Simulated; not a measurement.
# InNi2SbO6 (R3): seeking the equilibrium cell

Where does the pressure of InNi2SbO6 (R3) vanish?

Method: DFT PBE, scalar-relativistic, plane waves, PAW.

### Step 1. Starting point

The structure is trigonal, space group R3 (No. 146). Conventional cell: a = 5.286 Å, b = 5.286 Å, c = 14.240 Å, α = 90.00°, β = 90.00°, γ = 120.00°. Around In (site symmetry 3) lie 6 O at 2.13 to 2.29 Å. Ni (site symmetry 3) is surrounded by 6 O at 2.05 to 2.15 Å. Ni (site symmetry 3) has 6 O at 2.08 to 2.16 Å as nearest neighbours. Sb (site symmetry 3) has 6 O at 2.00 to 2.06 Å as nearest neighbours. Around O (site symmetry 1) lie 1 Sb at 2.00 Å and 2 Ni at 2.08 to 2.15 Å and 1 In at 2.29 Å. O (site symmetry 1) has 2 Ni at 2.05 to 2.16 Å and 1 Sb at 2.06 Å and 1 In at 2.13 Å as nearest neighbours.

Coordinates:

```cif
data_structure
_symmetry_space_group_name_H-M 'R3:H'
_symmetry_Int_Tables_number 146
_cell_length_a 5.2863
_cell_length_b 5.2863
_cell_length_c 14.2400
_cell_angle_alpha 90.000
_cell_angle_beta 90.000
_cell_angle_gamma 120.000
_cell_volume 344.62
loop_
_atom_site_label
_atom_site_type_symbol
_atom_site_symmetry_multiplicity
_atom_site_Wyckoff_symbol
_atom_site_fract_x
_atom_site_fract_y
_atom_site_fract_z
_atom_site_occupancy
In1 In 3 a 0.66667 0.33333 0.12765 1
Ni1 Ni 3 a 0.00000 0.00000 0.00163 1
Ni2 Ni 3 a 0.33333 0.66667 0.17349 1
Sb1 Sb 3 a 0.00000 0.00000 0.30405 1
O1 O 9 b 0.34820 0.02540 0.23894 1
O2 O 9 b 0.31830 0.36880 0.06666 1
```

Starting moments: Ni 2.00 μB.

### Step 2. First run, at the start cell

The input, input.yaml:

```yaml
crystal:
  lattice:
    - [2.6431540372, 1.5260256949, 4.7466677741]
    - [-2.6431540372, 1.5260256949, 4.7466677741]
    - [0.0, -3.0520513898, 4.7466677741]
  atoms:
    - { symbol: In, position: [0.205683, 0.205683, 0.205683] }
    - { symbol: Ni, position: [0.998368, 0.998368, 0.998368], spin: 2.0 }
    - { symbol: Ni, position: [0.49317433, 0.49317433, 0.49317433], spin: 2.0 }
    - { symbol: Sb, position: [0.695951, 0.695951, 0.695951] }
    - { symbol: O, position: [0.786458, 0.083862, 0.412867] }
    - { symbol: O, position: [0.083862, 0.412867, 0.786458] }
    - { symbol: O, position: [0.412867, 0.786458, 0.083862] }
    - { symbol: O, position: [0.30214, 0.88285, 0.615045] }
    - { symbol: O, position: [0.88285, 0.615045, 0.30214] }
    - { symbol: O, position: [0.615045, 0.30214, 0.88285] }
basis:
  ecutwfc: 420
  ecutrho_ratio: 4
kpoints:
  mp_grid: { grid: [6, 6, 6] }
hamiltonian:
  xc: pbe
scf:
  occupations: { method: gaussian, width: 0.05 }
output:
  forces: true
  stress: true
  eigenvalues: true
  populations: true
magnetization:
  spin_polarized: true
relax:
  f_tol: 0.01
  max_steps: 60
  cell: { stress_tol: 0.04 }
```

The run is started by

```console
dft run input.yaml --threads 4 --pin off --max-ram 10240MiB --backend cpu --events-out ev --progress --plain --runs-dir out
```

What it wrote:

```text
Warning: RAYON_NUM_THREADS=4 ignored (pool sized by the plan → 4); use --threads N
Engine: dft, aarch64-unknown-linux-gnu
Pseudopotentials: kind: paw
Pseudopotential: In, paw, valence charge 13, recommended cutoff 420 eV (normal), In.paw
Pseudopotential: Ni, paw, valence charge 18, recommended cutoff 420 eV (normal), Ni.paw
Pseudopotential: Sb, paw, valence charge 15, recommended cutoff 420 eV (normal), Sb.paw
Pseudopotential: O, paw, valence charge 6, recommended cutoff 420 eV (normal), O.paw
Functional definition: PBE
  parameter kappa = 0.804
  parameter beta = 0.06672455060314922
  exchange = pbe_x(kappa = kappa, mu = beta*pi^2/3)
  correlation = pbe_c(beta = beta)
Crystal: 10 atoms, lattice volume = 114.875 Å³
Basis set: ecut = 420 eV, 2253 PW (Γ), exchange–correlation on 80×80×80 points (8 copies of the dense FFT grid, shifted against one another)
Bands: 63, of which v1, the nominal top of the filled ones, is band 50 counted from 1 (49 counted from 0)
Symmetry: 3 space group operations
Space group: R3 (ITA 146), of the structure as read, at distance tolerance 4.9e-5 Å
Magnetic group: BNS 146.10 (UNI 1240), of the structure as read, at distance tolerance 4.9e-5 Å
k-points: 40 of 216 (time reversal used)
Non-local potential: In, projectors of the file, l = 0: 2, l = 1: 2, l = 2: 2, l = 3: 2
Non-local potential: Ni, projectors of the file, l = 0: 3, l = 1: 2, l = 2: 3, l = 3: 1
Non-local potential: Sb, projectors of the file, l = 0: 2, l = 1: 2, l = 2: 2, l = 3: 2
Non-local potential: O, projectors of the file, l = 0: 2, l = 1: 2, l = 2: 1
PAW form: soft (Blöchl's): semilocal exchange-correlation on the pseudo side does not see the compensation charge
PAW one-centre angular grid: In, 590 points (default); XC on 64 Gauss nodes
PAW one-centre angular grid: Ni, 590 points (default); XC on 64 Gauss nodes
PAW one-centre angular grid: Sb, 590 points (default); XC on 64 Gauss nodes
PAW one-centre angular grid: O, 110 points (default); XC on 64 Gauss nodes
Initial density: superposition of atomic densities (chi_scale 0.1, normalization cell, long waves kept (reshape's long-wave potential 0.03 eV rms))
Starting moments: Σ|m| = 4 μB on 2 of 10 sites
Initial wavefunctions: pseudopotential atomic-orbital guess
Functional: x = pbe(κ = 0.804, μ = 0.2195149727645171), c = pbe(β = 0.06672455060314922)
SCF iter   1: F=—  HF=-27163.303578 eV  |F-HF|=—  |Δ(HF+E_count)|=         —  Δρ=1.17e-1 (↑6.00e-2 ↓1.17e-1)  dr2=2.59e1  dr2_m=1.54e0  M=3.996 μB ∫|m|=3.998 μB  β_m=0.30  ethr=3.10e-3  ⟨swp⟩=5.8  Hψ=18024  notcnv=0  defer=18
Mixer restart at iter 1: flushing history
preconditioner: auto → Resta (q_TF=auto, 2.666 Å⁻¹)  ε∞=4.8  [insulator: Δε(μ)=0.085 eV  Ē_g=16.339 eV  σ=0.050 eV  W_gap=0.77  n_scr=34 (ndim 8)  ℏωp=31.8 eV  f_vac=0.004  D(μ)=0.22/eV (n_scr^D=0)  ε∞_Penn≈4.8]
spin=Collinear: Resta preconditioning applied to the charge; magnetization (m = ρ↑ − ρ↓) channel mixes plain (no charge-response kernel on spin).
SCF iter   2: F=—  HF=-27162.728269 eV  |F-HF|=—  |Δ(HF+E_count)|=   5.75e-1  Δρ=4.59e-2 (↑2.74e-2 ↓4.59e-2)  dr2=3.94e0  dr2_m=4.24e-1  M=4.000 μB ∫|m|=4.020 μB  β_m=0.36  ethr=3.10e-3  ⟨swp⟩=3.0  Hψ=10541  notcnv=0  defer=630
SCF iter   3: F=—  HF=-27162.683341 eV  |F-HF|=—  |Δ(HF+E_count)|=   4.49e-2  Δρ=2.79e-2 (↑1.56e-2 ↓2.79e-2)  dr2=1.49e0  dr2_m=1.50e-1  M=4.000 μB ∫|m|=4.037 μB  β_m=0.50  ethr=3.10e-3  ⟨swp⟩=2.0  Hψ=6236  notcnv=0  defer=644
SCF iter   4: F=—  HF=-27162.635074 eV  |F-HF|=—  |Δ(HF+E_count)|=   4.83e-2  Δρ=5.80e-3 (↑4.46e-3 ↓5.80e-3)  dr2=6.51e-2  dr2_m=1.75e-3  M=4.000 μB ∫|m|=4.077 μB  β_m=0.64  ethr=1.49e-3  ⟨swp⟩=3.4  Hψ=7993  notcnv=0  defer=646
SCF iter   5: F=—  HF=-27162.670880 eV  |F-HF|=—  |Δ(HF+E_count)|=         —  Δρ=5.62e-3 (↑2.56e-3 ↓5.62e-3)  dr2=4.00e-2  dr2_m=3.27e-3  M=4.000 μB ∫|m|=4.085 μB  β_m=0.64  ethr=6.51e-5  ⟨swp⟩=2.3  Hψ=7174  notcnv=0  defer=607
Mixer restart at iter 5: flushing history
SCF iter   6: F=—  HF=-27162.681725 eV  |F-HF|=—  |Δ(HF+E_count)|=   1.08e-2  Δρ=2.20e-3 (↑2.20e-3 ↓1.82e-3)  dr2=1.15e-2  dr2_m=2.28e-4  M=4.000 μB ∫|m|=4.085 μB  β_m=0.59  ethr=4.00e-5  ⟨swp⟩=2.0  Hψ=9433  notcnv=0  defer=607
SCF iter   7: F=—  HF=-27162.678062 eV  |F-HF|=—  |Δ(HF+E_count)|=   3.66e-3  Δρ=2.30e-3 (↑1.03e-3 ↓2.30e-3)  dr2=7.48e-3  dr2_m=5.70e-4  M=4.000 μB ∫|m|=4.086 μB  β_m=0.61  ethr=1.15e-5  ⟨swp⟩=2.0  Hψ=10088  notcnv=0  defer=607
SCF iter   8: F=—  HF=-27162.678745 eV  |F-HF|=—  |Δ(HF+E_count)|=   6.83e-4  Δρ=9.62e-4 (↑4.78e-4 ↓9.62e-4)  dr2=1.47e-3  dr2_m=8.84e-5  M=4.000 μB ∫|m|=4.087 μB  β_m=0.54  ethr=7.48e-6  ⟨swp⟩=2.0  Hψ=5859  notcnv=0  defer=607
SCF iter   9: F=—  HF=-27162.678909 eV  |F-HF|=—  |Δ(HF+E_count)|=   1.64e-4  Δρ=2.28e-4 (↑1.55e-4 ↓2.28e-4)  dr2=1.64e-4  dr2_m=4.20e-6  M=4.000 μB ∫|m|=4.087 μB  β_m=0.61  ethr=1.47e-6  ⟨swp⟩=2.0  Hψ=9010  notcnv=0  defer=607
SCF iter  10: F=—  HF=-27162.679013 eV  |F-HF|=—  |Δ(HF+E_count)|=   1.04e-4  Δρ=6.67e-5 (↑6.02e-5 ↓6.67e-5)  dr2=2.92e-5  dr2_m=1.85e-7  M=4.000 μB ∫|m|=4.087 μB  β_m=0.77  ethr=1.64e-7  ⟨swp⟩=2.0  Hψ=6893  notcnv=0  defer=607
SCF iter  11: F=—  HF=-27162.679039 eV  |F-HF|=—  |Δ(HF+E_count)|=   2.59e-5  Δρ=2.42e-5 (↑1.57e-5 ↓2.42e-5)  dr2=1.83e-6  dr2_m=4.84e-8  M=4.000 μB ∫|m|=4.087 μB  β_m=0.88  ethr=2.92e-8  ⟨swp⟩=2.0  Hψ=7209  notcnv=0  defer=607
SCF iter  12: F=—  HF=-27166.896768 eV  |F-HF|=—  |Δ(HF+E_count)|=         —  Δρ=1.55e-1 (↑1.55e-1 ↓1.52e-1)  dr2=1.13e-2  dr2_m=2.48e1  M=0.000 μB ∫|m|=3.379 μB  β_m=1.00  ethr=1.83e-9  ⟨swp⟩=2.0  Hψ=7851  notcnv=0  defer=607
Mixer restart at iter 12: flushing history
SCF iter  13: F=—  HF=-27162.855130 eV  |F-HF|=—  |Δ(HF+E_count)|=    4.04e0  Δρ=1.39e-2 (↑2.93e-3 ↓1.39e-2)  dr2=1.64e-1  dr2_m=4.59e-2  M=0.000 μB ∫|m|=3.421 μB  β_m=0.88  ethr=5.00e-5  ⟨swp⟩=4.0  Hψ=11444  notcnv=0  defer=607
SCF iter  14: F=—  HF=-27162.986111 eV  |F-HF|=—  |Δ(HF+E_count)|=   1.31e-1  Δρ=2.05e-2 (↑2.05e-2 ↓1.15e-2)  dr2=7.14e-1  dr2_m=2.40e-2  M=-0.002 μB ∫|m|=3.508 μB  β_m=0.47  ethr=5.00e-5  ⟨swp⟩=3.6  Hψ=10923  notcnv=0  defer=706  recentre
SCF iter  15: F=—  HF=-27162.824304 eV  |F-HF|=—  |Δ(HF+E_count)|=   1.62e-1  Δρ=7.81e-3 (↑1.71e-3 ↓7.81e-3)  dr2=5.07e-2  dr2_m=1.46e-2  M=0.000 μB ∫|m|=3.455 μB  β_m=0.66  ethr=5.00e-5  ⟨swp⟩=3.1  Hψ=10603  notcnv=0  defer=703
SCF iter  16: F=—  HF=-27162.811154 eV  |F-HF|=—  |Δ(HF+E_count)|=   1.31e-2  Δρ=1.86e-3 (↑1.65e-3 ↓1.86e-3)  dr2=8.36e-3  dr2_m=1.41e-4  M=0.000 μB ∫|m|=3.488 μB  β_m=0.50  ethr=5.00e-5  ⟨swp⟩=2.0  Hψ=8450  notcnv=0  defer=706
SCF iter  17: F=—  HF=-27162.808734 eV  |F-HF|=—  |Δ(HF+E_count)|=   2.42e-3  Δρ=3.20e-4 (↑2.02e-4 ↓3.20e-4)  dr2=1.75e-4  dr2_m=2.99e-5  M=0.000 μB ∫|m|=3.494 μB  β_m=0.60  ethr=8.36e-6  ⟨swp⟩=2.0  Hψ=9009  notcnv=0  defer=706
SCF iter  18: F=—  HF=-27162.808700 eV  |F-HF|=—  |Δ(HF+E_count)|=   3.35e-5  Δρ=1.20e-4 (↑8.51e-5 ↓1.20e-4)  dr2=1.81e-5  dr2_m=3.56e-6  M=0.000 μB ∫|m|=3.493 μB  β_m=0.80  ethr=1.75e-7  ⟨swp⟩=2.0  Hψ=5683  notcnv=0  defer=706
SCF iter  19: F=—  HF=-27162.808705 eV  |F-HF|=—  |Δ(HF+E_count)|=   5.27e-6  Δρ=6.88e-5 (↑6.88e-5 ↓5.82e-5)  dr2=1.18e-5  dr2_m=5.23e-7  M=0.000 μB ∫|m|=3.492 μB  β_m=0.90  ethr=1.81e-8  ⟨swp⟩=2.0  Hψ=7180  notcnv=0  defer=706
SCF iter  20: F=—  HF=-27162.808704 eV  |F-HF|=—  |Δ(HF+E_count)|=   1.06e-6  Δρ=9.18e-6 (↑9.18e-6 ↓6.07e-6)  dr2=1.29e-7  dr2_m=1.97e-8  M=0.000 μB ∫|m|=3.493 μB  β_m=0.95  ethr=1.18e-8  ⟨swp⟩=2.0  Hψ=7180  notcnv=0  defer=706
SCF iter  21: F=—  HF=-27162.808704 eV  |F-HF|=—  |Δ(HF+E_count)|=   3.17e-8  Δρ=2.55e-6 (↑2.08e-6 ↓2.55e-6)  dr2=1.05e-8  dr2_m=1.23e-9  M=0.000 μB ∫|m|=3.493 μB  β_m=0.98  ethr=1.29e-10  ⟨swp⟩=2.0  Hψ=6253  notcnv=0  defer=706
SCF iter  22: F=-27162.808704 eV  HF=-27162.808704 eV  |F-HF|=1.23e-8  |Δ(HF+E_count)|=  9.93e-10  Δρ=2.37e-6 (↑2.37e-6 ↓1.47e-6)  dr2=1.24e-8  dr2_m=4.39e-10  M=0.000 μB ∫|m|=3.493 μB  ethr=1.05e-11  ⟨swp⟩=9.7  Hψ=23421  notcnv=0
WARN: the starting moments were not kept: 1 of 2 ended reversed and 1 kept their direction, counting a site from 0.1 μB. The largest reversed, site 2 (counted from 0, in the order of the report's site_moments_mub), started with +2.0 μB and closes at -1.5e0 μB in its sphere. The net magnetisation is 3.0e-9 μB in size, at most 0.1 of the 4 μB that the starting moments add up to as vectors. The SCF closed on another magnetic arrangement than the starting moments describe; that does not show which of the two is lower. To try another start: change the starting moments (crystal.atoms[].spin, magnetization.per_species, magnetization.initial_magnetization, or on a non-collinear deck that types none of these the spinor_matrix: blocks that start its atoms; where the total moment is fixed, keep their sum and leave initial_magnetization as it is; typed ones take the place of any that the run laid by itself, positive ones on a crystal's lanthanoids without a Hubbard term where scf.initial_density.shell_occupations: [] is typed); see also scf.mixing.spin_hold.
SCF 1 converged in 22 iterations: F = -27162.808704 eV  dr2 = 1.24e-8
relax step   1: F+E_penalty+E_count = -27162.80870429 eV  Δ(F+E_penalty+E_count) = +0.000e0 eV  max|allowed force component| = 2.902e-1 eV/Å  Δτ_max = 0.0000 Å  P = -0.452 GPa  Ω = 114.875 Å³  (22 SCF iters, dr2 threshold 1.00e-7 eV, accepted)
[... from here on, the SCF cycles and remarks between the steps are left out ...]
relax step   2: F+E_penalty+E_count = -27162.83103509 eV  Δ(F+E_penalty+E_count) = -2.233e-2 eV  max|allowed force component| = 1.431e-1 eV/Å  Δτ_max = 0.0156 Å  P = -0.410 GPa  Ω = 114.557 Å³  energy of the carried Pulay correction = +1.405e-3 eV  (8 SCF iters, dr2 threshold 1.00e-6 eV, accepted)
relax step   3: F+E_penalty+E_count = -27162.84306652 eV  Δ(F+E_penalty+E_count) = -1.203e-2 eV  max|allowed force component| = 7.848e-2 eV/Å  Δτ_max = 0.0202 Å  P = +0.291 GPa  Ω = 113.891 Å³  energy of the carried Pulay correction = +4.362e-3 eV  (9 SCF iters, dr2 threshold 1.00e-6 eV, accepted)
relax step   4: F+E_penalty+E_count = -27162.84285424 eV  Δ(F+E_penalty+E_count) = +2.123e-4 eV  max|allowed force component| = 3.887e-2 eV/Å  Δτ_max = 0.0041 Å  P = -0.059 GPa  Ω = 114.107 Å³  energy of the carried Pulay correction = +3.404e-3 eV  (7 SCF iters, dr2 threshold 3.85e-7 eV, accepted)
relax step   5: F+E_penalty+E_count = -27162.84311742 eV  Δ(F+E_penalty+E_count) = -2.632e-4 eV  max|allowed force component| = 1.541e-2 eV/Å  Δτ_max = 0.0031 Å  P = -0.025 GPa  Ω = 114.088 Å³  energy of the carried Pulay correction = +3.486e-3 eV  (7 SCF iters, dr2 threshold 9.45e-8 eV, accepted)
relax step   6: F+E_penalty+E_count = -27162.84321683 eV  Δ(F+E_penalty+E_count) = -9.941e-5 eV  max|allowed force component| = 1.078e-3 eV/Å  Δτ_max = 0.0020 Å  P = -0.003 GPa  Ω = 114.073 Å³  energy of the carried Pulay correction = +3.555e-3 eV  (7 SCF iters, dr2 threshold 1.48e-8 eV, accepted)
relax step   7: F+E_penalty+E_count = -27162.84005072 eV  Δ(F+E_penalty+E_count) = +3.166e-3 eV  max|allowed force component| = 1.138e-3 eV/Å  Δτ_max = 0.0000 Å  P = -0.047 GPa  Ω = 114.073 Å³  stress off target by 5.48e-2 GPa  SCF on the basis re-selected at this cell (its energy is not comparable with the rows above)  (10 SCF iters)
relax step   8: F+E_penalty+E_count = -27162.84023830 eV  Δ(F+E_penalty+E_count) = -1.876e-4 eV  max|allowed force component| = 1.923e-3 eV/Å  Δτ_max = 0.0002 Å  P = +0.012 GPa  Ω = 114.031 Å³  energy of the carried Pulay correction = +1.828e-4 eV  (7 SCF iters, dr2 threshold 7.51e-9 eV, accepted)
relax step   9: F+E_penalty+E_count = -27162.83996450 eV  Δ(F+E_penalty+E_count) = +2.738e-4 eV  max|allowed force component| = 1.918e-3 eV/Å  Δτ_max = 0.0000 Å  P = +0.011 GPa  Ω = 114.031 Å³  stress off target by 1.47e-2 GPa  SCF on the basis re-selected at this cell (its energy is not comparable with the rows above)  (7 SCF iters)
basis re-selected at this cell: Δ(F+E_penalty+E_count) = +2.738e-4 eV, ΔP = -0.001 GPa vs the last step (what re-selecting the basis moved, of the pressure what is left beyond the Pulay correction that the steps carried, after the strain that the cell walked since its last selection, with what the two solves' SCF thresholds leave and, on support functions, any second-order correction that the steps lacked; it is no measure of the basis error at this ecutwfc). This SCF's stress stands 1.47e-2 GPa from its target on what of the cell is left free (relax.cell.stress_tol is 4.00e-2 GPa) and its largest allowed force component is 1.92e-3 eV/Å (relax.f_tol is 1.00e-2 eV/Å): within both
SCF converged after 7 iterations
Magnetization: 0.0000 μB (50.0000 up, 50.0000 down)
Absolute magnetization: 3.4536 μB (∫|ρ↑−ρ↓|, with the PAW one-centre terms)
Spin contamination: 1.7788 ħ² per cell (⟨S²⟩ above its minimum at these occupations)
Per-site moments (μB) at R_I (Å): [(0.0014492548363351312, 0.8803853829375693), (1.440615354538174, 0.8424189863445202), (-1.4516163375283138, 0.8533524836777697), (-0.0016135261283520535, 0.831619669929566), (0.00891707360859452, 0.8316196699295663), (0.008917073608594544, 0.831619669929566), (0.008917073608594329, 0.8316196699295663), (-0.006925212585276332, 0.8424189863445202), (-0.006925212585276344, 0.8424189863445211), (-0.006925212585276116, 0.8424189863445203)]
Free energy (F): -27162.839964 eV
Harris-Foulkes:  -27162.839964 eV  (|F-HF|=3.64e-11)
Internal energy: -27162.839963 eV  (E = F + TS)
E sigma→0 (E₀):  -27162.839964 eV
Entropy (-TS):   -0.000001 eV (-0.000 meV/atom)
Fermi energy:    10.988700 eV
--- Per-component energies (eV) ---
  E_band       = -915.902039
  E_kinetic    = 2054.798803
  E_local      = -13132.410147  (includes V_loc(G=0)·N_el)
  E_nonlocal   = 2315.180734
  E_hartree    = 5454.465945
  E_xc         = -957.835188
  E_vxc        = -969.127257  (∫ρ·V_xc dr)
  E_paw        = -12957.927748  (= ΣΔE_a)
  E_vpaw       = -2093.292110  (= ΣTr[D̂ρ^β])
  E_aug_tail   = 0.015497  (compensation charges beyond the density's cutoff)
  E_ewald      = -9939.127859
  E_smearing   = -0.000001  (= −TS)
  E_closure    = 0.000000  (closes the sum)
  Σ components = -27162.839964   (vs F -27162.839964, Δ=0.00e0)
--- Forces (eV/Å), atoms counted from 1 ---
  atom   1  In    -0.00000000     0.00000000    -0.00062159
  atom   2  Ni     0.00000000    -0.00000000     0.00049313
  atom   3  Ni     0.00000000    -0.00000000    -0.00171418
  atom   4  Sb     0.00000000     0.00000000     0.00191784
  atom   5  O     -0.00049928     0.00053890     0.00028479
  atom   6  O      0.00071634     0.00016294     0.00028479
  atom   7  O     -0.00021706    -0.00070184     0.00028479
  atom   8  O      0.00005707     0.00000337    -0.00030936
  atom   9  O     -0.00002562    -0.00005111    -0.00030936
  atom  10  O     -0.00003145     0.00004774    -0.00030936
  max |Σ_I F_I| component: 1.49e-6 eV/Å
--- Stress (GPa, compression-positive) ---
        0.009238      -0.000000       0.000000
        0.000000       0.009238       0.000000
        0.000000       0.000000       0.014678
  P = ⅓ Tr σ = 0.0111 GPa (0.111 kbar)
--- Band table (eV; the first three rows and the last of 80) ---
  k-point 0 ↑: bands = ["-92.9702", "-91.1191", "-53.3835", "-53.3835", "-53.2915", "-51.5566", "-51.5491", "-51.5491", "-18.9298", "-18.9298", "-18.8166", "-18.7912", "-18.7912", "-9.1833", "-7.4522", "-7.3830", "-7.3830", "-7.0618", "-7.0618", "-2.9218", "-2.9098", "-2.9098", "-2.6373", "-2.6373", "1.0032", "4.1861", "4.1861", "4.6538", "5.0963", "5.8115", "5.8115", "6.2226", "6.5882", "6.5882", "6.7329", "7.8082", "7.8082", "8.2423", "8.2423", "8.4130", "8.7430", "8.7430", "9.5387", "9.6128", "9.6128", "9.9899", "9.9899", "10.3948", "10.8068", "10.8068", "11.0991", "12.6695", "12.6695", "14.7573", "16.9846", "17.8349", "17.8349", "18.1801", "19.4085", "19.8708", "20.3121", "20.3121", "21.2277"]
[... 3 lines left out ...]
--- Relaxed structure (7 steps of the walk, 7 accepted, 2 SCFs on fresh bases) ---
  F+E_penalty+E_count = -27162.83996450 eV   max|allowed force component| = 1.918e-3 eV/Å   (the final SCF, on the basis selected at the relaxed cell)
  cell:  # Å, volume = 114.0314 Å³
    - [2.6372583086547006, 1.5226217944243683, 4.7329133974617035]
    - [-2.6372583086547006, 1.5226217944243683, 4.7329133974617035]
    - [-4.63407225176598e-19, -3.045243588848737, 4.7329133974617035]
  atoms:
    - { symbol: In, position: [0.20607863885437364, 0.20607863885437364, 0.2060786388543736] }
    - { symbol: Ni, position: [1.000509047607694, 1.000509047607694, 1.0005090476076939] }
    - { symbol: Ni, position: [0.49498569728564756, 0.49498569728564756, 0.4949856972856475] }
    - { symbol: Sb, position: [0.6965862570124803, 0.6965862570124803, 0.6965862570124803] }
    - { symbol: O, position: [0.7828766758412574, 0.09002889185542706, 0.4079241751699349] }
    - { symbol: O, position: [0.09002889185542695, 0.40792417516993484, 0.7828766758412575] }
    - { symbol: O, position: [0.4079241751699349, 0.7828766758412575, 0.090028891855427] }
    - { symbol: O, position: [0.29681196466398485, 0.8799448835450646, 0.6206520981641356] }
    - { symbol: O, position: [0.8799448835450645, 0.6206520981641355, 0.2968119646639848] }
    - { symbol: O, position: [0.6206520981641356, 0.29681196466398485, 0.8799448835450646] }
--- Löwdin populations: 10 sites ---
  site symbol       q [e]    m [muB]
     0     In     11.9496     0.0033
     1     Ni     16.8599     1.4183
     2     Ni     16.8643    -1.4337
     3     Sb     12.8844     0.0000
     4      O      6.8334     0.0076
     5      O      6.8334     0.0076
     6      O      6.8334     0.0076
     7      O      6.8213    -0.0035
     8      O      6.8213    -0.0035
     9      O      6.8213    -0.0035
  spilling = 0.004777 (of n_electrons = 100.000000)
```

It took 4.1 min on 4 threads of Arm Neoverse V1, shared host; peak memory 0.96 GiB.

Relaxation path:

```
step  energy from step 1 (meV/atom)  largest force component (eV/Å)  pressure (GPa)  volume (Å³/atom)
   1                            0.0                           0.290           -0.45            11.487
   2                           -2.2                           0.143           -0.41            11.456
   3                           -3.4                           0.078            0.29            11.389
   4                           -3.4                           0.039           -0.06            11.411
   5                           -3.4                           0.015           -0.03            11.409
   6                           -3.5                           0.001            0.00            11.407
   7                           -3.1                           0.001           -0.05            11.407
   8                           -3.2                           0.002            0.01            11.403
   9                           -3.1                           0.002            0.01            11.403
```

Step 1 is the start. Step 7 repeats a cell on a basis chosen anew, so the energy can jump there without a move. Step 9 repeats the geometry before it on a plane-wave basis chosen anew for the final cell, which leaves the energy as it was. The run keeps the 3 symmetry operations that it found, so it can't reach a distortion that breaks them.

This gives: volume 11.403 Å³/atom, pressure 0.01 GPa, gap on the mesh 0.24 eV, moments in the atoms' spheres Ni 1.44, -1.45 μB.

### Step 3. Results

| quantity | value |
| --- | --- |
| volume | 11.403 Å³/atom |
| pressure | 0.01 GPa |
| conventional cell | a = 5.275 Å, b = 5.275 Å, c = 14.199 Å, α = 90.00°, β = 90.00°, γ = 120.00° |
| gap on the mesh | 0.24 eV |
| moments in the spheres | Ni 1.44, -1.45 μB |

In words: The volume went from 11.49 to 11.40 Å³/atom (-0.7 %), where 0.01 GPa is left. 
